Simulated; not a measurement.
Debugging a point defect in a supercell of Na3Ga, space group Pm-3m (the Python package of the program (0.2.0)).

Script `defect.py`:
```python
'''Point defect (substitution) in Na3Ga.'''

import dft as az
from ase import Atoms
import numpy as np

CUTOFF_EV = 550
FILLING = 'fermi_dirac'
SIGMA = 0.15
KMESH = (2, 2, 3)


def main() -> None:
    atoms = Atoms(
        ['Na', 'Na', 'Na', 'Ga'],
        positions=[
            [0.5, 0.0, 0.5],
            [0.0, 0.5, 0.5],
            [0.5, 0.5, 0.0],
            [0.0, 0.0, 0.0],
        ],
        cell=[
            [4.831935, 0.0, 0.0],
            [0.0, 4.831935, 0.0],
            [0.0, 0.0, 4.831935],
        ],
        pbc=True,
    )
    crystal = az.Crystal.from_ase(atoms)
    host = crystal.supercell(2, 2, 1)
    defective = host.substitution('Tl', at=[0.0, 0.0, 0.0], replaces='Ga')

    def settled(structure):
        return (
            structure.calculation().scf(max_iterations=60)
            .functional(az.Functional.LDA)
            .basis(CUTOFF_EV)
            .occupations(FILLING, width=SIGMA)
            .kpoints(*KMESH)
            .band_table()
        )


    perfect = settled(host).run().report
    job = settled(defective).forces()
    result = job.run()
    rep = result.report

    n_host, n_defect = len(perfect['lattice']['sites']), len(rep['lattice']['sites'])
    print(f'perfect cell: {n_host} atoms, F = {perfect["free_energy_ev"]:.4f} eV')
    print(f'defect cell:  {n_defect} atoms, F = {rep["free_energy_ev"]:.4f} eV')
    # chemical potentials are still to be added to this difference
    print(f'difference {rep["free_energy_ev"] - perfect["free_energy_ev"]:.4f} eV (no chemical potentials)')

    pull = np.linalg.norm(rep['forces_ev_ang'], axis=1)
    for atom in np.argsort(-pull)[:5]:
        print(f'force on {result.lattice.sites[atom].symbol}{atom}: {pull[atom]:.3f} eV/A')

    for label, run in (('perfect', perfect), ('defect', rep)):
        levels, filled = np.array(run['eigenvalues_ev'][0]), np.array(run['occupations'][0])
        top = int(np.argmin(np.abs(levels - run['fermi_energy_ev'])))
        window = slice(max(top - 3, 0), top + 4)
        print(label, 'levels near E_F at the first k-point:', ', '.join(f'{e - run["fermi_energy_ev"]:.2f} ({f:.2f})' for e, f in zip(levels[window], filled[window])))


if __name__ == '__main__':
    main()
```

```console
$ python defect.py
Traceback (most recent call last):
  File "defect.py", line 67, in <module>
    main()
    ~~~~^^
  File "defect.py", line 44, in main
    perfect = settled(host).run().report
              ~~~~~~~~~~~~~~~~~^^
  ...
dft.NonConvergedError: refused after 16 iterations: one_centre_occupation = 6.51e0 (threshold 2.00e0); read on the Na atom at site 13 (counted from 0), in its partial waves of l = 1. The loop had accepted its state. The figure is how many electrons the atom's PAW partial-wave expansion lays in one spin orbital inside its sphere. Of a state that the partial waves describe, at an atom whose sphere does not reach far into another's, it is at most what a level can hold: about one, and more with the corrected tetrahedra; the threshold leaves room over one. Most likely the run has filled a ghost state, a level that the dataset's projectors bind and the atom lacks (a dataset that is sound under one functional can have one under another), or spheres, of atoms or of an atom and its images, overlap so deeply that the expansion counts electrons twice. The SCF's residuals do not see that, and the energy, the forces and the levels can be wrong by many eV: no result is given. To try: another dataset for the element (`hamiltonian.pseudopotentials`: `source: dft` if the run read another table, another `kind`, or another file under `paw`); where atoms stand so close that spheres overlap [...]
$ echo $?
1
```
(Library frames cut from the traceback.)

Find the fault and give the corrected script.

The fault: fractional coordinates are given to ASE as Cartesian positions. The cap on steps that the faulty run carried goes too. The change:

```diff
--- before
+++ after
@@ -15,3 +15,3 @@
         ['Na', 'Na', 'Na', 'Ga'],
-        positions=[
+        scaled_positions=[
             [0.5, 0.0, 0.5],
@@ -34,3 +34,3 @@
         return (
-            structure.calculation().scf(max_iterations=60)
+            structure.calculation()
             .functional(az.Functional.LDA)
```

After the fix:

```console
$ python defect.py
perfect cell: 16 atoms, F = -32426.8983 eV
defect cell:  16 atoms, F = -39867.1452 eV
difference -7440.2469 eV (no chemical potentials)
force on Na0: 0.067 eV/A
force on Na1: 0.067 eV/A
force on Na5: 0.067 eV/A
force on Na8: 0.067 eV/A
force on Na6: 0.048 eV/A
perfect levels near E_F at the first k-point: -1.33 (2.00), -1.33 (2.00), -0.35 (1.82), -0.23 (1.65), 0.80 (0.01), 0.80 (0.01), 0.81 (0.01)
defect levels near E_F at the first k-point: -1.36 (2.00), -1.36 (2.00), -0.34 (1.81), -0.22 (1.63), 0.82 (0.01), 0.82 (0.01), 0.83 (0.01)
```

Total energies depend on the potentials; only differences at equal settings carry meaning. A total without «per atom» is that of the whole cell that was run. The computed bands are complete only to about 4.0 eV above the Fermi level. For a metal this k-point mesh is coarse: on a finer one energies can move by several to tens of meV an atom and pressures by half a GPa or more, differences at one mesh by less. A Fermi-Dirac width this large means warm electrons, whose thermal share enters the free energy. The difference holds no chemical potentials. Errors of mesh and smearing per atom add up over the supercell, so the energy can be off by tenths of an eV. Each cell's levels count from its own Fermi level and aren't aligned; one k-point can hide that the defect cell is metallic. The structure comes from a database of computed cells and needn't be a stable or known phase. Gaps and levels are Kohn-Sham values on a finite set of k-points, without spin-orbit coupling. The supercell is small, so the defect meets its images and the energies aren't those of an isolated defect; a partly filled defect level may also lower its energy by spin or distortion. For a charged cell the difference holds no correction, alignment or term for the electrons' reservoir. Timing: 56 s on 1 thread of Arm Neoverse V1 (shared host), peak memory 0.93 GiB.
